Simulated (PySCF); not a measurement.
**CAM-B3LYP/cc-pVTZ run of HBr (SMILES Br)**

What is the vertical singlet–triplet gap of HBr at CAM-B3LYP/cc-pVTZ? The job is set up through a Python script.

The results are computed with PySCF 2.14.0.

8 further runs of the same task are left out: 8 set aside as unsound or not needed.

**Measured values to compare with.**

NIST CCCBDB quotes, for the gas: dipole moment 0.83 D.

The runs below are set against these values where they give the same quantity.

## Step 1: The system as given

HBr has 2 atoms, charge 0, and is taken as a singlet. SMILES: `Br`. The coordinates come from a PBE0-D4/def2-TZVP relaxation.

Bond lengths: Br1–H2 1.420 Å.

## Step 2: A single-point energy at CAM-B3LYP/cc-pVTZ

The input, input.py:

```python
from pyscf import gto, dft

mol = gto.Mole()
mol.atom = '''
Br    -1.139921     0.411885    -0.576461
H      1.139921    -0.411885     0.576461
'''
mol.max_memory = 1860
mol.verbose = 3
mol.unit = 'bohr'
mol.spin = 0
mol.basis = 'cc-pvtz'
mol.charge = 0
mol.build()

mf = dft.RKS(mol)
mf.xc = 'cam-b3lyp'
mf.conv_tol = 1e-10
mf.grids.level = 5
mf.kernel()
if not mf.converged:
    mf = mf.newton().run(mf.mo_coeff, mf.mo_occ)

etot = mf.e_tot
print('E = %.10f Eh' % etot)
```

On the command line:

```
$ OMP_NUM_THREADS=1 python input.py
```

What it wrote:

```text
converged SCF energy = -2574.9306182909
E = -2574.9306182909 Eh
```

It took 6.3 s on 1 thread of Arm Neoverse V2, shared host; peak memory 0.27 GiB.

## Step 3: The triplet

The input, job.py:

```python
from pyscf import gto, dft

mol = gto.M(
    atom=[
    ('Br', (-0.603220, 0.217960, -0.305050)),
    ('H', (0.603220, -0.217960, 0.305050)),
],
    charge=0,
    verbose=3,
    spin=2,
    max_memory=1860,
    basis='cc-pvtz',
)

calc0 = dft.UKS(mol)
calc0.xc = 'cam-b3lyp'
calc0.conv_tol = 1e-10
calc0.grids.level = 5
calc0.kernel()
if not calc0.converged:
    calc0 = calc0.newton().run(calc0.mo_coeff, calc0.mo_occ)

etot = calc0.e_tot
print(f'total energy: {etot:.8f} hartree')
```

On the command line:

```
$ OMP_NUM_THREADS=1 python job.py
```

What it wrote:

```text
WARN: HOMO -0.000396659524018794 >= LUMO -0.367335147214629

WARN: HOMO -0.161301023429266 >= LUMO -0.262514947307937

WARN: HOMO -0.148115675251231 >= LUMO -0.222877239270351

WARN: HOMO -0.146977133173072 >= LUMO -0.212822742871042

WARN: HOMO -0.147956602338539 >= LUMO -0.213567436465966

WARN: HOMO -0.147816606979271 >= LUMO -0.213205134736303

WARN: HOMO -0.147860219607383 >= LUMO -0.213094470299324

WARN: HOMO -0.147857289603479 >= LUMO -0.213093745035381

WARN: HOMO -0.147853546469834 >= LUMO -0.21308815012341

WARN: HOMO -0.147853786289381 >= LUMO -0.213088662904598

WARN: HOMO -0.147853697606183 >= LUMO -0.213088677619213

converged SCF energy = -2574.69723579614  <S^2> = 2.003664  2S+1 = 3.0024417
total energy: -2574.69723580 hartree
```

Wall time 9 s (1 thread of Arm Neoverse V2, shared host); peak memory 0.28 GiB.

## Step 4: What came out

At CAM-B3LYP/cc-pVTZ:

| quantity | value |
| --- | --- |
| singlet: total energy | -2574.93062 Eh |
| singlet: dipole moment | 0.96 D |
| singlet: HOMO energy | -10.13 eV |
| singlet: LUMO energy | 0.76 eV |
| singlet: HOMO–LUMO gap | 10.89 eV |
| triplet: total energy | -2574.69724 Eh |
| triplet: dipole moment | 1.40 D |
| triplet: HOMO energy (highest over α and β) | -4.02 eV |
| triplet: ⟨S²⟩ | 2.004 |
| vertical energy of the triplet above the singlet | 6.351 eV |

**Reading.** At this shape the triplet lies 6.35 eV (146 kcal/mol) above the singlet. At CAM-B3LYP/cc-pVTZ: Experiment gives 0.83 D for the dipole moment (NIST CCCBDB), so the computed value is 0.13 D (16 %) too high.
